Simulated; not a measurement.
# Ga2AsP: interstitial Li

What does interstitial Li do to the electrons of Ga2AsP? The defect is relaxed in a supercell and its densities are compared with the perfect crystal's.

Method: DFT PBE, scalar-relativistic, plane waves, PAW.

## (1) The system as given

It takes space group R3m (No. 160, trigonal). The conventional cell has a = 3.930 Å, b = 3.930 Å, c = 19.252 Å, α = 90.00°, β = 90.00°, γ = 120.00°. Ga (site symmetry 3m) has 3 P at 2.39 Å and 1 As at 2.45 Å as nearest neighbours. Ga (site symmetry 3m) is surrounded by 1 P at 2.36 Å and 3 As at 2.42 Å. P (site symmetry 3m) is surrounded by 4 Ga at 2.36 to 2.39 Å. As (site symmetry 3m) has 4 Ga at 2.42 to 2.45 Å as nearest neighbours.

Coordinates:

```
CELL_PARAMETERS angstrom
-7.86044 0.00000 0.00000
1.96511 1.13456 -12.83453
0.00000 -13.61468 0.00000
ATOMIC_POSITIONS crystal
Ga 0.62592 0.50367 0.87531
Ga 0.12592 0.50367 0.87531
Ga 0.37592 0.50367 0.62531
Ga 0.25092 0.00367 0.75031
Ga 0.87592 0.50367 0.62531
Ga 0.75092 0.00367 0.75031
Ga 0.12592 0.50367 0.37531
Ga 0.00092 0.00367 0.50031
Ga 0.62592 0.50367 0.37531
Ga 0.50092 0.00367 0.50031
Ga 0.87592 0.50367 0.12531
Ga 0.75092 0.00367 0.25031
Ga 0.37592 0.50367 0.12531
Ga 0.25092 0.00367 0.25031
Ga 0.50092 0.00367 0.00031
Ga 0.00092 0.00367 0.00031
Ga 0.81157 0.24626 0.93719
Ga 0.31157 0.24626 0.93719
Ga 0.56157 0.24626 0.68719
Ga 0.43657 0.74626 0.81219
Ga 0.06157 0.24626 0.68719
Ga 0.93657 0.74626 0.81219
Ga 0.31157 0.24626 0.43719
Ga 0.18657 0.74626 0.56219
Ga 0.81157 0.24626 0.43719
Ga 0.68657 0.74626 0.56219
Ga 0.06157 0.24626 0.18719
Ga 0.93657 0.74626 0.31219
Ga 0.56157 0.24626 0.18719
Ga 0.43657 0.74626 0.31219
Ga 0.68657 0.74626 0.06219
Ga 0.18657 0.74626 0.06219
P 0.76562 0.06247 0.92187
P 0.26562 0.06247 0.92187
P 0.51562 0.06247 0.67187
P 0.39062 0.56247 0.79687
P 0.01562 0.06247 0.67187
P 0.89062 0.56247 0.79687
P 0.26562 0.06247 0.42187
P 0.14062 0.56247 0.54687
P 0.76562 0.06247 0.42187
P 0.64062 0.56247 0.54687
P 0.01562 0.06247 0.17187
P 0.89062 0.56247 0.29687
P 0.51562 0.06247 0.17187
P 0.39062 0.56247 0.29687
P 0.64062 0.56247 0.04687
P 0.14062 0.56247 0.04687
As 0.95315 0.81260 0.98438
As 0.45315 0.81260 0.98438
As 0.70315 0.81260 0.73438
As 0.57815 0.31260 0.85938
As 0.20315 0.81260 0.73438
As 0.07815 0.31260 0.85938
As 0.45315 0.81260 0.48438
As 0.32815 0.31260 0.60938
As 0.95315 0.81260 0.48438
As 0.82815 0.31260 0.60938
As 0.20315 0.81260 0.23438
As 0.07815 0.31260 0.35938
As 0.70315 0.81260 0.23438
As 0.57815 0.31260 0.35938
As 0.82815 0.31260 0.10938
As 0.32815 0.31260 0.10938
```

The runs take a perfect supercell of 64 atoms; the defect goes to fractional position (0.583, 0.500, 0.167).

## (2) The perfect supercell

Contents of input.yaml:

```yaml
crystal:
  lattice:
    - [-7.860437, 1.0e-06, 1.0e-06]
    - [1.965109, 1.134556, -12.83453]
    - [1.0e-06, -13.614677, 0.0]
  atoms:
    - { symbol: Ga, position: [0.625917, 0.503668, 0.875306] }
    - { symbol: Ga, position: [0.125917, 0.503668, 0.875306] }
    - { symbol: Ga, position: [0.375917, 0.503668, 0.625306] }
    - { symbol: Ga, position: [0.250917, 0.003668, 0.750306] }
    - { symbol: Ga, position: [0.875917, 0.503668, 0.625306] }
    - { symbol: Ga, position: [0.750917, 0.003668, 0.750306] }
    - { symbol: Ga, position: [0.125917, 0.503668, 0.375306] }
    - { symbol: Ga, position: [0.000917, 0.003668, 0.500306] }
    - { symbol: Ga, position: [0.625917, 0.503668, 0.375306] }
    - { symbol: Ga, position: [0.500917, 0.003668, 0.500306] }
    - { symbol: Ga, position: [0.875917, 0.503668, 0.125306] }
    - { symbol: Ga, position: [0.750917, 0.003668, 0.250306] }
    - { symbol: Ga, position: [0.375917, 0.503668, 0.125306] }
    - { symbol: Ga, position: [0.250917, 0.003668, 0.250306] }
    - { symbol: Ga, position: [0.500917, 0.003668, 0.000306] }
    - { symbol: Ga, position: [0.000917, 0.003668, 0.000306] }
    - { symbol: Ga, position: [0.811566, 0.246264, 0.937189] }
    - { symbol: Ga, position: [0.311566, 0.246264, 0.937189] }
    - { symbol: Ga, position: [0.561566, 0.246264, 0.687189] }
    - { symbol: Ga, position: [0.436566, 0.746264, 0.812189] }
    - { symbol: Ga, position: [0.061566, 0.246264, 0.687189] }
    - { symbol: Ga, position: [0.936566, 0.746264, 0.812189] }
    - { symbol: Ga, position: [0.311566, 0.246264, 0.437189] }
    - { symbol: Ga, position: [0.186566, 0.746264, 0.562189] }
    - { symbol: Ga, position: [0.811566, 0.246264, 0.437189] }
    - { symbol: Ga, position: [0.686566, 0.746264, 0.562189] }
    - { symbol: Ga, position: [0.061566, 0.246264, 0.187189] }
    - { symbol: Ga, position: [0.936566, 0.746264, 0.312189] }
    - { symbol: Ga, position: [0.561566, 0.246264, 0.187189] }
    - { symbol: Ga, position: [0.436566, 0.746264, 0.312189] }
    - { symbol: Ga, position: [0.686566, 0.746264, 0.062189] }
    - { symbol: Ga, position: [0.186566, 0.746264, 0.062189] }
    - { symbol: P, position: [0.765618, 0.062472, 0.921873] }
    - { symbol: P, position: [0.265618, 0.062472, 0.921873] }
    - { symbol: P, position: [0.515618, 0.062472, 0.671873] }
    - { symbol: P, position: [0.390618, 0.562472, 0.796873] }
    - { symbol: P, position: [0.015618, 0.062472, 0.671873] }
    - { symbol: P, position: [0.890618, 0.562472, 0.796873] }
    - { symbol: P, position: [0.265618, 0.062472, 0.421873] }
    - { symbol: P, position: [0.140618, 0.562472, 0.546873] }
    - { symbol: P, position: [0.765618, 0.062472, 0.421873] }
    - { symbol: P, position: [0.640618, 0.562472, 0.546873] }
    - { symbol: P, position: [0.015618, 0.062472, 0.171873] }
    - { symbol: P, position: [0.890618, 0.562472, 0.296873] }
    - { symbol: P, position: [0.515618, 0.062472, 0.171873] }
    - { symbol: P, position: [0.390618, 0.562472, 0.296873] }
    - { symbol: P, position: [0.640618, 0.562472, 0.046873] }
    - { symbol: P, position: [0.140618, 0.562472, 0.046873] }
    - { symbol: As, position: [0.95315, 0.812599, 0.984383] }
    - { symbol: As, position: [0.45315, 0.812599, 0.984383] }
    - { symbol: As, position: [0.70315, 0.812599, 0.734383] }
    - { symbol: As, position: [0.57815, 0.312599, 0.859383] }
    - { symbol: As, position: [0.20315, 0.812599, 0.734383] }
    - { symbol: As, position: [0.07815, 0.312599, 0.859383] }
    - { symbol: As, position: [0.45315, 0.812599, 0.484383] }
    - { symbol: As, position: [0.32815, 0.312599, 0.609383] }
    - { symbol: As, position: [0.95315, 0.812599, 0.484383] }
    - { symbol: As, position: [0.82815, 0.312599, 0.609383] }
    - { symbol: As, position: [0.20315, 0.812599, 0.234383] }
    - { symbol: As, position: [0.07815, 0.312599, 0.359383] }
    - { symbol: As, position: [0.70315, 0.812599, 0.234383] }
    - { symbol: As, position: [0.57815, 0.312599, 0.359383] }
    - { symbol: As, position: [0.82815, 0.312599, 0.109383] }
    - { symbol: As, position: [0.32815, 0.312599, 0.109383] }
basis:
  ecutwfc: 420
  fft_grid_basis: typed
kpoints:
  mp_grid: { grid: [2, 1, 1] }
hamiltonian:
  xc: pbe
  pseudopotentials: { kind: paw }
scf:
  occupations: { method: gaussian, width: 0.05 }
output:
  forces: true
  stress: false
  eigenvalues: true
  bader: false
  write_density: true
  volumetric_format: npy
```

Started as:

```
dft run input.yaml --threads 8 --pin off --max-ram 16384MiB --backend cpu --events-out ev --progress --plain --runs-dir out
```

What it wrote, shortened:

```text
Warning: RAYON_NUM_THREADS=8 ignored (pool sized by the plan → 8); use --threads N
[...]
Pseudopotentials: kind: paw
Pseudopotential: Ga, paw, valence charge 13, recommended cutoff 420 eV (normal), Ga.paw
Pseudopotential: P, paw, valence charge 5, recommended cutoff 420 eV (normal), P.paw
Pseudopotential: As, paw, valence charge 15, recommended cutoff 420 eV (normal), As.paw
Functional definition: PBE
[...]
Crystal: 64 atoms, lattice volume = 1373.517 Å³
Basis set: ecut = 420 eV, 26857 PW (Γ), exchange–correlation on 108×180×192 points (8 copies of the dense FFT grid, shifted against one another)
Bands: 442, of which v1, the nominal top of the filled ones, is band 368 counted from 1 (367 counted from 0)
[...]
SCF iter   9: F=-210868.137448 eV  HF=-210868.137448 eV  |F-HF|=6.40e-9  |Δ(HF+E_count)|=   2.58e-8  Δρ=1.02e-6  dr2=1.06e-8  ethr=1.07e-11  ⟨swp⟩=4.0  Hψ=2957  notcnv=0
[...]
SCF converged after 9 iterations
Free energy (F): -210868.137448 eV
[...]
E sigma→0 (E₀):  -210868.137448 eV
Fermi energy:    8.229145 eV
[...]
--- Forces (eV/Å), atoms counted from 1 ---
  atom   1  Ga     0.00884518    -0.02995082    -0.01883733
  atom   2  Ga     0.00884518    -0.02995082    -0.01883733
  atom   3  Ga     0.00884518    -0.02995082    -0.01883733
  atom   4  Ga     0.00884518    -0.02995082    -0.01883733
  atom   5  Ga     0.00884518    -0.02995082    -0.01883733
  atom   6  Ga     0.00884518    -0.02995082    -0.01883733
  atom   7  Ga     0.00884518    -0.02995082    -0.01883733
  atom   8  Ga     0.00884518    -0.02995082    -0.01883733
[...]
--- Band table (eV) ---
[...]
```

Wall time 41 s (8 threads of Arm Neoverse N1, shared host); peak memory 5.6 GiB.

## (3) Relaxing the defect cell


input.yaml: that of step 2 with these lines changed.

```diff
@@ -14,7 +14,7 @@
     - { symbol: Ga, position: [0.000917, 0.003668, 0.500306] }
-    - { symbol: Ga, position: [0.625917, 0.503668, 0.375306] }
+    - { symbol: Ga, position: [0.6229013728, 0.5031544691, 0.376362926] }
     - { symbol: Ga, position: [0.500917, 0.003668, 0.500306] }
-    - { symbol: Ga, position: [0.875917, 0.503668, 0.125306] }
+    - { symbol: Ga, position: [0.8711693251, 0.5035365691, 0.123018252], spin: 0.5 }
     - { symbol: Ga, position: [0.750917, 0.003668, 0.250306] }
-    - { symbol: Ga, position: [0.375917, 0.503668, 0.125306] }
+    - { symbol: Ga, position: [0.37219505, 0.5019898019, 0.1240045036], spin: 0.5 }
     - { symbol: Ga, position: [0.250917, 0.003668, 0.250306] }
@@ -49,6 +49,6 @@
     - { symbol: P, position: [0.015618, 0.062472, 0.171873] }
-    - { symbol: P, position: [0.890618, 0.562472, 0.296873] }
+    - { symbol: P, position: [0.8844935481, 0.5594557994, 0.2992032677] }
     - { symbol: P, position: [0.515618, 0.062472, 0.171873] }
-    - { symbol: P, position: [0.390618, 0.562472, 0.296873] }
-    - { symbol: P, position: [0.640618, 0.562472, 0.046873] }
+    - { symbol: P, position: [0.3916001803, 0.5641582453, 0.2925771261] }
+    - { symbol: P, position: [0.6418284973, 0.5654635635, 0.0459026746], spin: 0.5 }
     - { symbol: P, position: [0.140618, 0.562472, 0.046873] }
@@ -69,3 +69,6 @@
     - { symbol: As, position: [0.82815, 0.312599, 0.109383] }
-    - { symbol: As, position: [0.32815, 0.312599, 0.109383] }
+    - { symbol: As, position: [0.3303625047, 0.3105698649, 0.1097906795] }
+    - { symbol: Li, position: [0.5814924318, 0.4992799072, 0.1680610105], spin: 0.5 }
+magnetization:
+  spin_polarized: true
 basis:
@@ -83,5 +86,10 @@
   stress: false
-  eigenvalues: true
+  eigenvalues: false
   bader: false
-  write_density: true
+  write_density: false
   volumetric_format: npy
+  populations: true
+relax:
+  adjacent_minimum: "off"
+  max_steps: 30
+  f_tol: 0.05
```

Started as:

```
dft run input.yaml --threads 8 --pin off --max-ram 16384MiB --backend cpu --events-out ev --progress --plain --runs-dir out
```

What it wrote:

```text
settings of this run that can trade accuracy for cost: output.eigenvalues: false. Do not mix this run's numbers with those of runs without the same settings; the input reference describes each key
Warning: RAYON_NUM_THREADS=8 ignored (pool sized by the plan → 8); use --threads N
Engine: dft, aarch64-unknown-linux-gnu
[... 4 set-up lines as earlier in the session ...]
Pseudopotential: Li, paw, valence charge 3, recommended cutoff 420 eV (normal), Li.paw
[... 1 set-up line as earlier in the session ...]
  parameter kappa = 0.804
  parameter beta = 0.06672455060314922
  exchange = pbe_x(kappa = kappa, mu = beta*pi^2/3)
  correlation = pbe_c(beta = beta)
Crystal: 65 atoms, lattice volume = 1373.517 Å³
Basis set: ecut = 420 eV, 26857 PW (Γ), exchange–correlation on 108×180×192 points (8 copies of the dense FFT grid, shifted against one another)
Bands: 445, of which v1, the nominal top of the filled ones, is band 370 counted from 1 (369 counted from 0)
Symmetry: 1 space group operations
Space group: P1 (ITA 1), of the structure as read, at distance tolerance 1.1e-4 Å
Magnetic group: BNS 1.1 (UNI 1), of the structure as read, at distance tolerance 1.1e-4 Å
k-points: 2
Non-local potential: Ga, projectors of the file, l = 0: 2, l = 1: 2, l = 2: 3, l = 3: 1
Non-local potential: P, projectors of the file, l = 0: 2, l = 1: 2, l = 2: 2
Non-local potential: As, projectors of the file, l = 0: 2, l = 1: 2, l = 2: 3, l = 3: 1
Non-local potential: Li, projectors of the file, l = 0: 3, l = 1: 2, l = 2: 1
PAW form: soft (Blöchl's): semilocal exchange-correlation on the pseudo side does not see the compensation charge
PAW one-centre angular grid: Ga, 590 points (default); XC on 64 Gauss nodes
PAW one-centre angular grid: P, 110 points (default); XC on 64 Gauss nodes
PAW one-centre angular grid: As, 590 points (default); XC on 64 Gauss nodes
PAW one-centre angular grid: Li, 110 points (default); XC on 64 Gauss nodes
Initial density: superposition of atomic densities (chi_scale 0.1, normalization cell, long waves kept (reshape's long-wave potential 0.14 eV rms))
Starting moments: Σ|m| = 2 μB on 4 of 65 sites
Initial wavefunctions: pseudopotential atomic-orbital guess
Functional: x = pbe(κ = 0.804, μ = 0.2195149727645171), c = pbe(β = 0.06672455060314922)
SCF iter   1: F=—  HF=-211077.471231 eV  |F-HF|=—  |Δ(HF+E_count)|=         —  Δρ=2.40e-2 (↑2.33e-2 ↓2.40e-2)  dr2=3.38e1  dr2_m=1.51e0  M=0.000 μB ∫|m|=0.295 μB  β_m=0.30  ethr=3.10e-3  ⟨swp⟩=7.0  Hψ=6824  notcnv=0  defer=41
preconditioner: auto → Resta (q_TF=auto, 2.461 Å⁻¹)  ε∞=4.1  [insulator: Δε(μ)=0.258 eV  Ē_g=13.597 eV  σ=0.050 eV  W_gap=1.00  n_scr=334 (ndim 8)  ℏωp=24.1 eV  f_vac=0.000  D(μ)=0.02/eV (n_scr^D=0)  ε∞_Penn≈4.1]
spin=Collinear: Resta preconditioning applied to the charge; magnetization (m = ρ↑ − ρ↓) channel mixes plain (no charge-response kernel on spin).
SCF iter   2: F=—  HF=-211072.417391 eV  |F-HF|=—  |Δ(HF+E_count)|=    5.05e0  Δρ=1.74e-2 (↑1.67e-2 ↓1.74e-2)  dr2=1.43e1  dr2_m=7.54e-1  M=0.005 μB ∫|m|=0.243 μB  β_m=0.30  ethr=3.10e-3  ⟨swp⟩=2.0  Hψ=2072  notcnv=0  defer=280
SCF iter   3: F=—  HF=-211069.670730 eV  |F-HF|=—  |Δ(HF+E_count)|=    2.75e0  Δρ=7.98e-3 (↑7.37e-3 ↓7.98e-3)  dr2=1.64e0  dr2_m=3.77e-1  M=0.013 μB ∫|m|=0.162 μB  β_m=0.30  ethr=1.94e-3  ⟨swp⟩=4.0  Hψ=2701  notcnv=0  defer=280
SCF iter   4: F=—  HF=-211069.629837 eV  |F-HF|=—  |Δ(HF+E_count)|=   4.09e-2  Δρ=4.39e-3 (↑4.28e-3 ↓4.39e-3)  dr2=2.84e-1  dr2_m=1.88e-1  M=0.013 μB ∫|m|=0.136 μB  β_m=0.30  ethr=2.23e-4  ⟨swp⟩=4.0  Hψ=3318  notcnv=0  defer=278
SCF iter   5: F=—  HF=-211069.662372 eV  |F-HF|=—  |Δ(HF+E_count)|=   3.25e-2  Δρ=2.89e-3 (↑2.89e-3 ↓2.89e-3)  dr2=6.96e-2  dr2_m=9.39e-2  M=0.009 μB ∫|m|=0.108 μB  β_m=0.30  ethr=3.85e-5  ⟨swp⟩=2.0  Hψ=2831  notcnv=0  defer=278
[... 156 lines left out ...]
    - { symbol: P, position: [0.01560970583719384, 0.06326138520363826, 0.17096767296326632] }
    - { symbol: P, position: [0.8888005845952053, 0.5616114476740605, 0.29582020338697884] }
    - { symbol: P, position: [0.5134738426713291, 0.05659738209236249, 0.17060204435991166] }
    - { symbol: P, position: [0.3907216691189753, 0.5621805071115343, 0.2956644384482235] }
    - { symbol: P, position: [0.6398625908896969, 0.5624292024103208, 0.046503621840257144] }
    - { symbol: P, position: [0.14060703389140583, 0.5677245625927514, 0.04015577423585005] }
    - { symbol: As, position: [0.9508385718233863, 0.8146644795552477, 0.9828828085597773] }
    - { symbol: As, position: [0.4535493942844279, 0.8136029035399348, 0.9826000458683735] }
    - { symbol: As, position: [0.7026811979778769, 0.8148781525787107, 0.7344110072854063] }
    - { symbol: As, position: [0.5776449308602113, 0.31398121575939014, 0.8580602219367177] }
    - { symbol: As, position: [0.20253659951286007, 0.8142113096091541, 0.7334614708355427] }
    - { symbol: As, position: [0.07776951074120354, 0.3134536062369752, 0.858772423916143] }
    - { symbol: As, position: [0.4519007179655331, 0.8134648470066903, 0.48345224580951945] }
    - { symbol: As, position: [0.32770874723272325, 0.31374722489694895, 0.608839030840179] }
    - { symbol: As, position: [0.9527404917379332, 0.8137428901249084, 0.4833058600966887] }
    - { symbol: As, position: [0.827429408155893, 0.3138596105835002, 0.6088782176444965] }
    - { symbol: As, position: [0.20133893136292677, 0.8124939461087082, 0.23421754964072877] }
    - { symbol: As, position: [0.07770116375411489, 0.3137480793199209, 0.3594151713941599] }
    - { symbol: As, position: [0.7027641576597182, 0.813600996384122, 0.2336620544599323] }
    - { symbol: As, position: [0.5774263012334773, 0.3140671568037184, 0.3586316573072189] }
    - { symbol: As, position: [0.8272961134523992, 0.31412553795013815, 0.10891448312848073] }
    - { symbol: As, position: [0.3278902622136317, 0.31448346659152104, 0.10865688059675184] }
    - { symbol: Li, position: [0.6073631015757177, 0.4367382003378289, 0.20332281574247996] }
--- Löwdin populations: 65 sites ---
  site symbol       q [e]    m [muB]
     0     Ga     12.9434    -0.0000
     1     Ga     12.9475    -0.0000
     2     Ga     12.9467     0.0000
     3     Ga     12.9395    -0.0000
     4     Ga     12.9452     0.0000
     5     Ga     12.9413     0.0000
     6     Ga     12.9446    -0.0000
     7     Ga     12.9407    -0.0000
     8     Ga     13.0291     0.0000
     9     Ga     12.9401    -0.0000
    10     Ga     13.0338     0.0000
    11     Ga     12.9398    -0.0000
    12     Ga     13.0320    -0.0000
    13     Ga     12.9413     0.0000
    14     Ga     12.9420     0.0000
    15     Ga     12.9409    -0.0000
    16     Ga     12.9491    -0.0000
    17     Ga     12.9476    -0.0000
    18     Ga     12.9495    -0.0000
    19     Ga     12.9501     0.0000
    20     Ga     12.9482    -0.0000
    21     Ga     12.9491    -0.0000
    22     Ga     12.9478    -0.0000
    23     Ga     12.9493    -0.0000
    24     Ga     12.9467    -0.0000
    25     Ga     12.9504     0.0000
    26     Ga     12.9457    -0.0000
    27     Ga     12.9493    -0.0000
    28     Ga     13.0268     0.0000
    29     Ga     12.9477    -0.0000
    30     Ga     12.9483     0.0000
    31     Ga     12.9519    -0.0000
    32      P      5.0047    -0.0000
    33      P      5.0050    -0.0000
    34      P      5.0046    -0.0000
    35      P      5.0030     0.0000
    36      P      5.0046    -0.0000
    37      P      5.0027     0.0000
    38      P      5.0047    -0.0000
    39      P      5.0031     0.0000
    40      P      5.0045    -0.0000
    41      P      4.9888     0.0000
    42      P      5.0047    -0.0000
    43      P      5.0524     0.0000
    44      P      4.9928    -0.0000
    45      P      5.0539    -0.0000
    46      P      5.0487    -0.0000
    47      P      4.9762     0.0000
    48     As     15.0200     0.0000
    49     As     15.0200     0.0000
    50     As     15.0206     0.0000
    51     As     15.0212    -0.0000
    52     As     15.0210    -0.0000
    53     As     15.0211    -0.0000
    54     As     15.0208    -0.0000
    55     As     15.0210     0.0000
    56     As     15.0207    -0.0000
    57     As     15.0213     0.0000
    58     As     15.0200    -0.0000
    59     As     15.0206     0.0000
    60     As     15.0216    -0.0000
    61     As     15.0786     0.0000
    62     As     15.0758     0.0000
    63     As     15.0776    -0.0000
    64     Li      2.2144    -0.0000
  spilling = 0.002062 (of n_electrons = 739.000000)
settings of this run that can trade accuracy for cost: output.eigenvalues: false. Do not mix this run's numbers with those of runs without the same settings; the input reference describes each key
```

It took 8.4 min on 8 threads of Arm Neoverse N1, shared host; peak memory 9.2 GiB.

| step | energy from step 1 (eV) | largest force component (eV/Å) |
| --- | --- | --- |
| 1 | 0.000 | 6.271 |
| 2 | -1.235 | 3.705 |
| 3 | -2.101 | 1.451 |
| 4 | -2.442 | 0.612 |
| 5 | -2.587 | 0.314 |
| 6 | -2.661 | 0.091 |
| 7 | -2.669 | 0.031 |

[end of part 1 of 3]
